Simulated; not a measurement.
# C11H24: one molecule under many settings, part 2 of 2

Gaussian basis; the settings change from run to run.

**7. RPBE/aug-cc-pVDZ**

This run has multiplicity 3, restricted open-shell orbitals.

The input, in.yaml:

```yaml
crystal:
  periodic: [false, false, false]
  atoms:
    - {symbol: C, position_ang: [-0.649936, -1.800844, -4.497084]}
    - {symbol: C, position_ang: [0.217344, -1.655364, -3.259047]}
    - {symbol: C, position_ang: [0.229891, -0.241025, -2.702920]}
    - {symbol: C, position_ang: [1.093699, -0.095207, -1.461024]}
    - {symbol: C, position_ang: [1.190683, 1.328102, -0.925922]}
    - {symbol: C, position_ang: [-0.139482, 1.959912, -0.523914]}
    - {symbol: C, position_ang: [-0.949955, 1.165916, 0.492941]}
    - {symbol: C, position_ang: [-0.239565, 0.932564, 1.816307]}
    - {symbol: C, position_ang: [-1.105565, 0.198769, 2.827829]}
    - {symbol: C, position_ang: [-0.450929, -0.005370, 4.188009]}
    - {symbol: C, position_ang: [0.774869, -0.904328, 4.157277]}
    - {symbol: H, position_ang: [-0.301638, -1.145621, -5.300683]}
    - {symbol: H, position_ang: [-1.688816, -1.533555, -4.283523]}
    - {symbol: H, position_ang: [-0.642275, -2.825017, -4.877328]}
    - {symbol: H, position_ang: [-0.133017, -2.343603, -2.480740]}
    - {symbol: H, position_ang: [1.244614, -1.960582, -3.490103]}
    - {symbol: H, position_ang: [0.586956, 0.450579, -3.477216]}
    - {symbol: H, position_ang: [-0.799857, 0.062398, -2.480847]}
    - {symbol: H, position_ang: [0.712699, -0.762337, -0.678378]}
    - {symbol: H, position_ang: [2.104372, -0.453668, -1.688118]}
    - {symbol: H, position_ang: [1.872419, 1.337621, -0.069152]}
    - {symbol: H, position_ang: [1.660138, 1.962668, -1.686569]}
    - {symbol: H, position_ang: [0.059621, 2.958649, -0.118289]}
    - {symbol: H, position_ang: [-0.752040, 2.118629, -1.417490]}
    - {symbol: H, position_ang: [-1.237755, 0.197843, 0.065444]}
    - {symbol: H, position_ang: [-1.890482, 1.695895, 0.682796]}
    - {symbol: H, position_ang: [0.681953, 0.368236, 1.642777]}
    - {symbol: H, position_ang: [0.070398, 1.898281, 2.237370]}
    - {symbol: H, position_ang: [-2.040652, 0.755192, 2.961227]}
    - {symbol: H, position_ang: [-1.391467, -0.777488, 2.415043]}
    - {symbol: H, position_ang: [-0.178403, 0.971307, 4.605621]}
    - {symbol: H, position_ang: [-1.189719, -0.431747, 4.874815]}
    - {symbol: H, position_ang: [1.169489, -1.069855, 5.162441]}
    - {symbol: H, position_ang: [0.532102, -1.882508, 3.731048]}
    - {symbol: H, position_ang: [1.580297, -0.474401, 3.557434]}
basis:
  gaussian: {orbitals: aug-cc-pVDZ}
magnetization: {spin_polarized: false, initial_magnetization: 2}
hamiltonian: {xc: {name: RPBE}}
output: {forces: true}
```

Command:

```
$ dft run in.yaml --threads 11 --pin off --events-out ev --progress --plain --max-ram 174080MiB --backend cuda --devices 0, --max-vram 75GiB
```

What it wrote, shortened:

```text
Functional definition: RPBE
  name "RPBE"
  cite "Hammer, Hansen & Nørskov, Phys. Rev. B 59, 7413 (1999) doi:10.1103/PhysRevB.59.7413"
  cite "Perdew, Burke & Ernzerhof, Phys. Rev. Lett. 77, 3865 (1996) doi:10.1103/PhysRevLett.77.3865"
[...]
4122 factors; their error is unknown
[...]
mean field -11794.84241578 eV, -433.4524639485 hartree, gradient 3.4e-6 eV, S^2 2.000000; 18 other end points of the search recorded, 0 dependent functions left out
[...]
reference -11794.84249394 eV, -433.4524668208 hartree; 46, 44 occupied and 423, 425 virtual orbitals, 4122 factors
Total energy: -11794.84249394 eV, -433.4524668208 hartree
Atom 0 at    -0.649936    -1.800844    -4.497084 Å, force    -0.166221     0.482586    -0.208348 eV/Å
Atom 1 at     0.217344    -1.655364    -3.259047 Å, force     0.350071    -0.395245     0.097400 eV/Å
[...]
Atom 25 at    -1.890482     1.695895     0.682796 Å, force    -0.362783     0.603376     0.166886 eV/Å
Atom 26 at     0.681953     0.368236     1.642777 Å, force     0.451461    -0.678003    -0.187331 eV/Å
Atom 27 at     0.070398     1.898281     2.237370 Å, force     0.037055     0.343360     0.141790 eV/Å
Atom 28 at    -2.040652     0.755192     2.961227 Å, force    -0.370494     0.534136     0.081223 eV/Å
Atom 29 at    -1.391467    -0.777488     2.415043 Å, force    -0.035454    -0.363663    -0.170606 eV/Å
Atom 30 at    -0.178403     0.971307     4.605621 Å, force    -0.061839     0.451150     0.264940 eV/Å
Atom 31 at    -1.189719    -0.431747     4.874815 Å, force    -0.338041    -0.261672     0.524710 eV/Å
Atom 32 at     1.169489    -1.069855     5.162441 Å, force     0.135858    -0.075258     0.477104 eV/Å
Atom 33 at     0.532102    -1.882508     3.731048 Å, force     0.053522    -0.451446    -0.241517 eV/Å
Atom 34 at     1.580297    -0.474401     3.557434 Å, force     0.404275     0.301317    -0.476389 eV/Å
Dipole moment:    -0.079962     0.253749    -0.060933 e Å
```

Run time: 82 s. Hardware: 1 × H100 with 11 threads of AMD EPYC 7R13, shared host; peak host memory 2.1 GiB.

Largest force 1.285 eV/Å, dipole 1.31 D.

**8. BHLYP/x2c-TZVPPall**

Options: coordinates scaled by 0.92, density fitting with cc-pVTZ-jkfit.

The input, in.yaml:

```yaml
crystal:
  periodic: [false, false, false]
  atoms:
    - {symbol: C, position_ang: [-0.597941, -1.656776, -4.137318]}
    - {symbol: C, position_ang: [0.199956, -1.522935, -2.998323]}
    - {symbol: C, position_ang: [0.211500, -0.221743, -2.486686]}
    - {symbol: C, position_ang: [1.006203, -0.087590, -1.344142]}
    - {symbol: C, position_ang: [1.095428, 1.221854, -0.851848]}
    - {symbol: C, position_ang: [-0.128324, 1.803119, -0.482001]}
    - {symbol: C, position_ang: [-0.873959, 1.072643, 0.453506]}
    - {symbol: C, position_ang: [-0.220400, 0.857959, 1.671002]}
    - {symbol: C, position_ang: [-1.017120, 0.182868, 2.601603]}
    - {symbol: C, position_ang: [-0.414854, -0.004940, 3.852968]}
    - {symbol: C, position_ang: [0.712879, -0.831981, 3.824694]}
    - {symbol: H, position_ang: [-0.277507, -1.053971, -4.876628]}
    - {symbol: H, position_ang: [-1.553711, -1.410871, -3.940842]}
    - {symbol: H, position_ang: [-0.590893, -2.599016, -4.487142]}
    - {symbol: H, position_ang: [-0.122376, -2.156115, -2.282281]}
    - {symbol: H, position_ang: [1.145045, -1.803736, -3.210895]}
    - {symbol: H, position_ang: [0.540000, 0.414533, -3.199039]}
    - {symbol: H, position_ang: [-0.735868, 0.057406, -2.282379]}
    - {symbol: H, position_ang: [0.655683, -0.701350, -0.624108]}
    - {symbol: H, position_ang: [1.936023, -0.417375, -1.553069]}
    - {symbol: H, position_ang: [1.722626, 1.230611, -0.063620]}
    - {symbol: H, position_ang: [1.527327, 1.805655, -1.551643]}
    - {symbol: H, position_ang: [0.054851, 2.721957, -0.108826]}
    - {symbol: H, position_ang: [-0.691877, 1.949139, -1.304090]}
    - {symbol: H, position_ang: [-1.138734, 0.182016, 0.060209]}
    - {symbol: H, position_ang: [-1.739244, 1.560223, 0.628173]}
    - {symbol: H, position_ang: [0.627397, 0.338777, 1.511355]}
    - {symbol: H, position_ang: [0.064766, 1.746419, 2.058380]}
    - {symbol: H, position_ang: [-1.877400, 0.694776, 2.724329]}
    - {symbol: H, position_ang: [-1.280150, -0.715289, 2.221839]}
    - {symbol: H, position_ang: [-0.164131, 0.893602, 4.237172]}
    - {symbol: H, position_ang: [-1.094542, -0.397207, 4.484830]}
    - {symbol: H, position_ang: [1.075930, -0.984266, 4.749446]}
    - {symbol: H, position_ang: [0.489534, -1.731908, 3.432564]}
    - {symbol: H, position_ang: [1.453873, -0.436449, 3.272839]}
basis:
  gaussian: {orbitals: x2c-TZVPPall, fitting: {mean_field: cc-pVTZ-jkfit}}
hamiltonian: {xc: {name: BHLYP}}
output: {forces: true}
```

Same command.

What it wrote, shortened:

```text
Functional definition: BHLYP
  name "BHLYP"
  cite "Becke, J. Chem. Phys. 98, 1372 (1993) doi:10.1063/1.464304"
  cite "Becke, Phys. Rev. A 38, 3098 (1988) doi:10.1103/PhysRevA.38.3098"
  cite "Lee, Yang & Parr, Phys. Rev. B 37, 785 (1988) doi:10.1103/PhysRevB.37.785"
[...]
1589 factors; integrals over basis functions are off by at most 6.5e-1 eV
[...]
mean field -11795.04414035 eV, -433.4598771899 hartree, gradient 6.1e-5 eV, S^2 0.000000; 0 other end points of the search recorded, 0 dependent functions left out
[...]
reference -11795.04444903 eV, -433.4598885337 hartree; 45, 45 occupied and 632, 632 virtual orbitals, 1589 factors
Total energy: -11795.04444903 eV, -433.4598885337 hartree
Relativity: scalar
Atom 0 at    -0.597941    -1.656776    -4.137318 Å, force    -0.578438    -0.378851    -0.932293 eV/Å
[...]
Atom 25 at    -1.739244     1.560223     0.628173 Å, force    -3.033393     1.566906     0.567828 eV/Å
Atom 26 at     0.627397     0.338777     1.511355 Å, force     2.913567    -1.657656    -0.485381 eV/Å
Atom 27 at     0.064766     1.746419     2.058380 Å, force     1.078046     3.013128     1.321549 eV/Å
Atom 28 at    -1.877400     0.694776     2.724329 Å, force    -3.015673     1.667520     0.359005 eV/Å
Atom 29 at    -1.280150    -0.715289     2.221839 Å, force    -1.018234    -3.046421    -1.287228 eV/Å
Atom 30 at    -0.164131     0.893602     4.237172 Å, force     0.770770     3.076700     1.421056 eV/Å
Atom 31 at    -1.094542    -0.397207     4.484830 Å, force    -2.319945    -1.257617     2.282672 eV/Å
Atom 32 at     1.075930    -0.984266     4.749446 Å, force     1.374719    -0.617665     3.155107 eV/Å
Atom 33 at     0.489534    -1.731908     3.432564 Å, force    -0.659377    -3.152528    -1.332444 eV/Å
Atom 34 at     1.453873    -0.436449     3.272839 Å, force     2.645302     1.242267    -1.844605 eV/Å
Dipole moment:     0.002246     0.011703     0.016607 e Å
```

Wall time 21 s (1 × H100 with 11 threads of AMD EPYC 7R13, shared host); peak host memory 2.1 GiB.

Largest force 3.506 eV/Å, dipole 0.10 D.

**9. PBE/aug-cc-pVDZ**

This run has a grid of angular degree 11, the search for lower states set to light.

The input, in.yaml:

```yaml
crystal:
  periodic: [false, false, false]
  atoms:
    - {symbol: C, position_ang: [-0.649936, -1.800844, -4.497084]}
    - {symbol: C, position_ang: [0.217344, -1.655364, -3.259047]}
    - {symbol: C, position_ang: [0.229891, -0.241025, -2.702920]}
    - {symbol: C, position_ang: [1.093699, -0.095207, -1.461024]}
    - {symbol: C, position_ang: [1.190683, 1.328102, -0.925922]}
    - {symbol: C, position_ang: [-0.139482, 1.959912, -0.523914]}
    - {symbol: C, position_ang: [-0.949955, 1.165916, 0.492941]}
    - {symbol: C, position_ang: [-0.239565, 0.932564, 1.816307]}
    - {symbol: C, position_ang: [-1.105565, 0.198769, 2.827829]}
    - {symbol: C, position_ang: [-0.450929, -0.005370, 4.188009]}
    - {symbol: C, position_ang: [0.774869, -0.904328, 4.157277]}
    - {symbol: H, position_ang: [-0.301638, -1.145621, -5.300683]}
    - {symbol: H, position_ang: [-1.688816, -1.533555, -4.283523]}
    - {symbol: H, position_ang: [-0.642275, -2.825017, -4.877328]}
    - {symbol: H, position_ang: [-0.133017, -2.343603, -2.480740]}
    - {symbol: H, position_ang: [1.244614, -1.960582, -3.490103]}
    - {symbol: H, position_ang: [0.586956, 0.450579, -3.477216]}
    - {symbol: H, position_ang: [-0.799857, 0.062398, -2.480847]}
    - {symbol: H, position_ang: [0.712699, -0.762337, -0.678378]}
    - {symbol: H, position_ang: [2.104372, -0.453668, -1.688118]}
    - {symbol: H, position_ang: [1.872419, 1.337621, -0.069152]}
    - {symbol: H, position_ang: [1.660138, 1.962668, -1.686569]}
    - {symbol: H, position_ang: [0.059621, 2.958649, -0.118289]}
    - {symbol: H, position_ang: [-0.752040, 2.118629, -1.417490]}
    - {symbol: H, position_ang: [-1.237755, 0.197843, 0.065444]}
    - {symbol: H, position_ang: [-1.890482, 1.695895, 0.682796]}
    - {symbol: H, position_ang: [0.681953, 0.368236, 1.642777]}
    - {symbol: H, position_ang: [0.070398, 1.898281, 2.237370]}
    - {symbol: H, position_ang: [-2.040652, 0.755192, 2.961227]}
    - {symbol: H, position_ang: [-1.391467, -0.777488, 2.415043]}
    - {symbol: H, position_ang: [-0.178403, 0.971307, 4.605621]}
    - {symbol: H, position_ang: [-1.189719, -0.431747, 4.874815]}
    - {symbol: H, position_ang: [1.169489, -1.069855, 5.162441]}
    - {symbol: H, position_ang: [0.532102, -1.882508, 3.731048]}
    - {symbol: H, position_ang: [1.580297, -0.474401, 3.557434]}
basis:
  gaussian: {orbitals: aug-cc-pVDZ, final_grid: {core_spheres: 5, valence_spheres: 4, degree: 11}}
hamiltonian: {xc: {name: PBE}}
scf: {lower_state_search: light}
output: {forces: true}
```

The command is unchanged.

What it wrote, shortened:

```text
Functional definition: PBE
  name "PBE"
  cite "Perdew, Burke & Ernzerhof, Phys. Rev. Lett. 77, 3865 (1996) doi:10.1103/PhysRevLett.77.3865"
  parent pbe
[...]
4122 factors; their error is unknown
[...]
mean field -11783.77919566 eV, -433.0458981079 hartree, gradient 5.6e-5 eV, S^2 0.000000; 0 other end points of the search recorded, 0 dependent functions left out
[...]
reference -11783.77941104 eV, -433.0459060233 hartree; 45, 45 occupied and 424, 424 virtual orbitals, 4122 factors
Total energy: -11783.77941104 eV, -433.0459060233 hartree
Atom 0 at    -0.649936    -1.800844    -4.497084 Å, force    -0.065258    -0.083834     0.032031 eV/Å
Atom 1 at     0.217344    -1.655364    -3.259047 Å, force     0.085234     0.115238    -0.174283 eV/Å
Atom 2 at     0.229891    -0.241025    -2.702920 Å, force    -0.109692    -0.198979     0.188175 eV/Å
[...]
Atom 25 at    -1.890482     1.695895     0.682796 Å, force    -0.328191     0.276411    -0.021581 eV/Å
Atom 26 at     0.681953     0.368236     1.642777 Å, force     0.301205    -0.366741     0.109796 eV/Å
Atom 27 at     0.070398     1.898281     2.237370 Å, force     0.064243     0.401626     0.206613 eV/Å
Atom 28 at    -2.040652     0.755192     2.961227 Å, force    -0.282810     0.260050    -0.045773 eV/Å
Atom 29 at    -1.391467    -0.777488     2.415043 Å, force    -0.055137    -0.409257    -0.169367 eV/Å
Atom 30 at    -0.178403     0.971307     4.605621 Å, force     0.117430     0.377413     0.237676 eV/Å
Atom 31 at    -1.189719    -0.431747     4.874815 Å, force    -0.334746    -0.070347     0.212503 eV/Å
Atom 32 at     1.169489    -1.069855     5.162441 Å, force     0.213160    -0.015200     0.427162 eV/Å
Atom 33 at     0.532102    -1.882508     3.731048 Å, force    -0.138070    -0.359765    -0.210585 eV/Å
Atom 34 at     1.580297    -0.474401     3.557434 Å, force     0.353219     0.125598    -0.208412 eV/Å
Dipole moment:     0.001765     0.011702     0.017690 e Å
```

Run time: 26 s. Hardware: 1 × H100 with 11 threads of AMD EPYC 7R13, shared host; peak host memory 2.1 GiB.

Largest force 0.560 eV/Å, dipole 0.10 D.

**10. wB97X/def2-TZVPP**

Edit in.yaml of step 9 so:

```diff
@@ -39,5 +39,4 @@
 basis:
-  gaussian: {orbitals: aug-cc-pVDZ, final_grid: {core_spheres: 5, valence_spheres: 4, degree: 11}}
-hamiltonian: {xc: {name: PBE}}
-scf: {lower_state_search: light}
+  gaussian: {orbitals: def2-TZVPP}
+hamiltonian: {xc: {name: wB97X}}
 output: {forces: true}
```

Launched as before.

What it wrote, shortened:

```text
Functional definition: wB97X
  name "wB97X"
  cite "Chai & Head-Gordon, J. Chem. Phys. 128, 084106 (2008) doi:10.1063/1.2834918"
  cite "Becke, J. Chem. Phys. 107, 8554 (1997) doi:10.1063/1.475007"
[...]
  # The coefficients of nought are those of the uniform gas.
[...]
      + exact_x_lr(omega)
[...]
      + integral(e_c_pw_opposite_spin*poly(b97_u_opposite, 1, cos1, cos2, cos3, cos4))
3396 factors; their error is unknown
930 factors; integrals over basis functions are off by at most 8.9e-6 eV
[...]
mean field -11801.48040054 eV, -433.6964053891 hartree, gradient 1.2e-5 eV, S^2 0.000000; 0 other end points of the search recorded, 0 dependent functions left out
[...]
reference -11801.48034214 eV, -433.6964032431 hartree; 45, 45 occupied and 632, 632 virtual orbitals, 3396 factors
Total energy: -11801.48034214 eV, -433.6964032431 hartree
[...]
Atom 25 at    -1.890482     1.695895     0.682796 Å, force     0.045459    -0.022941    -0.005408 eV/Å
Atom 26 at     0.681953     0.368236     1.642777 Å, force    -0.023479     0.006196     0.004435 eV/Å
Atom 27 at     0.070398     1.898281     2.237370 Å, force    -0.011733    -0.035207    -0.016322 eV/Å
Atom 28 at    -2.040652     0.755192     2.961227 Å, force     0.045092    -0.024936    -0.005740 eV/Å
Atom 29 at    -1.391467    -0.777488     2.415043 Å, force     0.014989     0.038656     0.018477 eV/Å
Atom 30 at    -0.178403     0.971307     4.605621 Å, force    -0.012643    -0.050785    -0.023416 eV/Å
Atom 31 at    -1.189719    -0.431747     4.874815 Å, force     0.044685     0.023458    -0.038450 eV/Å
Atom 32 at     1.169489    -1.069855     5.162441 Å, force    -0.019504     0.007283    -0.053484 eV/Å
Atom 33 at     0.532102    -1.882508     3.731048 Å, force     0.007699     0.045647     0.018764 eV/Å
Atom 34 at     1.580297    -0.474401     3.557434 Å, force    -0.033396    -0.015521     0.028036 eV/Å
Dipole moment:     0.000637     0.010362     0.013820 e Å
```

Wall time 27 s (1 × H100 with 11 threads of AMD EPYC 7R13, shared host); peak host memory 2.1 GiB.

Largest force 0.181 eV/Å, dipole 0.08 D.

**11. All runs side by side**

| level | charge | multiplicity | geometry | functions | energy (eV) | time |
| --- | --- | --- | --- | --- | --- | --- |
| B97M-V/cc-pVTZ | 0 | 1 | shaken | 666 | -11798.064 | 14 s |
| B3LYP/aug-cc-pVTZ | 0 | 1 | relaxed | 1058 | -11804.587 | 22 s |
| wB97X/aug-cc-pVDZ | 1 | 2 | relaxed | 469 | -11787.656 | 25 s |
| BHLYP/6-31G* | 0 | 1 | relaxed | 213 | -11792.067 | 5.5 s |
| wB97X-V/aug-cc-pVDZ | 0 | 1 | shaken | 469 | -11796.588 | 21 s |
| RPBE/aug-cc-pVDZ | 0 | 3 | relaxed | 469 | -11794.842 | 82 s |
| BHLYP/x2c-TZVPPall | 0 | 1 | scaled | 677 | -11795.044 | 21 s |
| PBE/aug-cc-pVDZ | 0 | 1 | relaxed | 469 | -11783.779 | 26 s |
| wB97X/def2-TZVPP | 0 | 1 | relaxed | 677 | -11801.480 | 27 s |

**12. Summary of results**

What follows sums up all 2 parts.

```
                                         quantity                   value
                                             runs                       9
                                         quickest     BHLYP/6-31G*, 5.5 s
                                          slowest  RPBE/aug-cc-pVDZ, 82 s
spread of total energies, same state and geometry                 20.8 eV
                  dipole, same state and geometry          0.05 to 0.10 D
```

Run time spans a factor of 15, from BHLYP/6-31G* to RPBE/aug-cc-pVDZ. The jobs differ in tasks and options as well as level. Total energies at one charge and spin differ by 21 eV between levels, so only differences within one level mean anything. At the PBE0-D4/def2-TZVP geometry and in the same state, runs without warnings or point charges leave forces up to 0.56 eV/Å (PBE/aug-cc-pVDZ), against 12.3 eV/Å where the atoms were moved.
